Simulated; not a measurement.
**TaO3 (Pm-3m): all-electron LAPW single point in Python**

Aim: an all-electron LAPW single point, for TaO3 (Pm-3m), run from a script.

Computed with the Python package of the program. Level of theory: DFT LDA, all-electron LAPW.

## Step 1: The structure

The structure is cubic, space group Pm-3m (No. 221). The conventional cell has a = 3.960 Å, b = 3.960 Å, c = 3.960 Å, α = 90.00°, β = 90.00°, γ = 90.00°. Around Ta (site symmetry m-3m) lie 6 O at 1.98 Å. O (site symmetry 4/mmm) has 2 Ta at 1.98 Å as nearest neighbours.

No structure file is read: the coordinates are typed or built in the script.

## Step 2: Script

Contents of lapw_tao3.py:

```python
'''TaO3 with all its electrons on LAPW.'''

import warnings

import dft
import numpy as np

KMESH = (4, 4, 4)
WIDTH_EV = 0.05
SCF_TOL = 1e-07
N_EMPTY = 8

warnings.simplefilter('ignore', dft.DeckWarning)

lattice = dft.Lattice.of(
    (3.96034, 0.0, 0.0),
    (0.0, 3.96034, 0.0),
    (0.0, 0.0, 3.96034),
)
sites = [
    ('Ta', (0.5, 0.5, 0.5)),
    ('O', (0.0, 0.5, 0.5)),
    ('O', (0.5, 0.5, 0.0)),
    ('O', (0.5, 0.0, 0.5)),
]
cell = dft.Crystal(lattice=lattice)
for symbol, position in sites:
    cell = cell.atom(symbol, position)

setup = (
    cell.calculation()
    .functional(dft.Functional.LDA)
    .kpoints(*KMESH)
    .occupations(dft.OccupationsMethod.FERMI_DIRAC, width=WIDTH_EV)  # fractional filling near the Fermi level
    .scf(tolerance=SCF_TOL, extra_bands=N_EMPTY, algorithm='density_mixing')
    .pseudopotentials('all_electron', lapw=True)
    .band_table()  # levels at the mesh points
    .forces()
)
history = []
result = setup.session().plan().execute(on_event=lambda event: history.append(event['data']['dr2_ev']) if event['event'] == 'scf_iter' else None)
report = result.report
print('density residual by iteration (eV):', ' '.join(f'{value:.1e}' for value in history[:40]))

print('%-22s %14.5f eV' % ('F = E - TS', report['free_energy_ev']))
print('%-22s %14.5f eV' % ('E', report['internal_energy_ev']))
print('%-22s %14.5f eV' % ('Harris-Foulkes', report['harris_foulkes_ev']))
print('%-22s %14.5f eV' % ('Fermi level', report['fermi_energy_ev']))

print('band  energy (eV)  occupation, at k =', report['kpoints_frac'][0])
for band, (e, occ) in enumerate(zip(report['eigenvalues_ev'][0], report['occupations'][0]), start=1):
    print(f'{band:4d} {e:12.4f} {occ:9.4f}')

gap = None if 'band_edges_ev' not in report else report['band_edges_ev'][1] - report['band_edges_ev'][0]
print('gap on the k mesh:', 'withheld (metal, or smearing too wide to tell)' if gap is None else f'{gap:.3f} eV')
print('lowest empty less highest filled band, by band count:', round(report['gap_by_band_count_ev'], 3), 'eV')

# forces, one row an atom
forces = np.array(report['forces_ev_ang'])
norms = np.linalg.norm(forces, axis=1)
print('largest force {:.4f} eV/A on atom {}'.format(norms.max(), norms.argmax()))
print(np.array2string(forces, precision=4, suppress_small=True))

errors = report['lapw_basis_errors']
print(f'estimated basis error {1000 * errors["total_ev_per_atom"]:.3f} meV/atom, target {1000 * errors["basis_error_target_ev_per_atom"]:.3f}')
for sphere in errors['spheres']:
    print(f'  {sphere["species"]:2s} muffin-tin radius {sphere["muffin_tin_radius_ang"]:.3f} A, core shells {sphere["core_shells"]}')
```

## Step 3: Launch

Run with:

```sh
python lapw_tao3.py
```

Standard output:

```text
density residual by iteration (eV): 9.5e+00 3.5e+00 6.1e-01 8.0e-02 1.9e-03 1.9e-04 1.6e-06 2.0e-08
F = E - TS              -430429.49603 eV
E                       -430429.45013 eV
Harris-Foulkes          -430429.49603 eV
Fermi level                   5.32175 eV
band  energy (eV)  occupation, at k = [0.0, 0.0, 0.0]
   1    -526.9503    2.0000
   2    -494.8987    2.0000
   3    -494.8987    2.0000
   4    -494.8987    2.0000
   5    -387.9403    2.0000
   6    -387.9403    2.0000
   7    -387.9403    2.0000
   8    -210.0414    2.0000
   9    -210.0414    2.0000
  10    -210.0414    2.0000
  11    -210.0232    2.0000
  12    -210.0232    2.0000
  13     -61.5291    2.0000
  14     -28.0893    2.0000
  15     -28.0893    2.0000
  16     -28.0893    2.0000
  17     -13.3609    2.0000
  18     -13.3609    2.0000
  19     -13.3609    2.0000
  20     -13.3497    2.0000
  21     -13.3450    2.0000
  22     -13.3450    2.0000
  23     -13.3450    2.0000
  24     -11.6074    2.0000
  25     -10.8908    2.0000
  26     -10.8908    2.0000
  27       3.2631    2.0000
  28       3.2631    2.0000
  29       3.2631    2.0000
  30       4.7979    1.9999
  31       4.7979    1.9999
  32       4.7979    1.9999
  33       5.0022    1.9967
  34       5.0022    1.9967
  35       5.0022    1.9967
  36       8.2978    0.0000
  37       8.2978    0.0000
  38       8.2978    0.0000
  39      12.0223    0.0000
  40      12.8397    0.0000
  41      12.8397    0.0000
  42      19.3969    0.0000
  43      19.3969    0.0000
gap on the k mesh: withheld (metal, or smearing too wide to tell)
lowest empty less highest filled band, by band count: -0.811 eV
largest force 0.0000 eV/A on atom 0
[[ 0.  0. -0.]
 [ 0. -0. -0.]
 [ 0.  0.  0.]
 [-0. -0. -0.]]
estimated basis error 0.119 meV/atom, target 0.250
  O  muffin-tin radius 0.845 A, core shells 0
  Ta muffin-tin radius 1.135 A, core shells 6
```

Run time: 21 s. Hardware: 1 thread of Arm Neoverse V1, shared host; peak memory 0.51 GiB.

## Step 4: Size and end state of the run

The report of the run holds:

```csv
item,value
SCF cycles in all,8
k-points solved,10
plane waves,1839
bands,43
valence electrons,69
free energy (eV),-430429.49603
Fermi level (eV),5.322
```

## Step 5: Results

| quantity | value |
| --- | --- |
| free energy | -430429.4960 eV (-107607.3740 eV/atom) |
| gap on the mesh | none |
| largest force | 0.000 eV/Å |

In words: The mesh shows no gap. All forces vanish by symmetry. What to keep in mind:
- The settings weren't tested for convergence.
- The cell holds an odd number of electrons and is run without spin, so a magnetic state may lie lower.
- For a metal this k-point mesh is coarse: forces and stresses can move by several per cent on a finer one, and energies by some meV an atom.
- An absolute Fermi energy rests on an arbitrary zero of the periodic potential and has no direct meaning.
- A Fermi-Dirac width this large means warm electrons, whose thermal share enters the free energy.
- A negative gap by band count means overlapping bands, a metal, and at an odd count of electrons it is no gap at all.
- This cell is a computed structure, which may not be the phase found in nature.
- Gaps and levels are Kohn-Sham values on a finite set of k-points, without spin-orbit coupling.
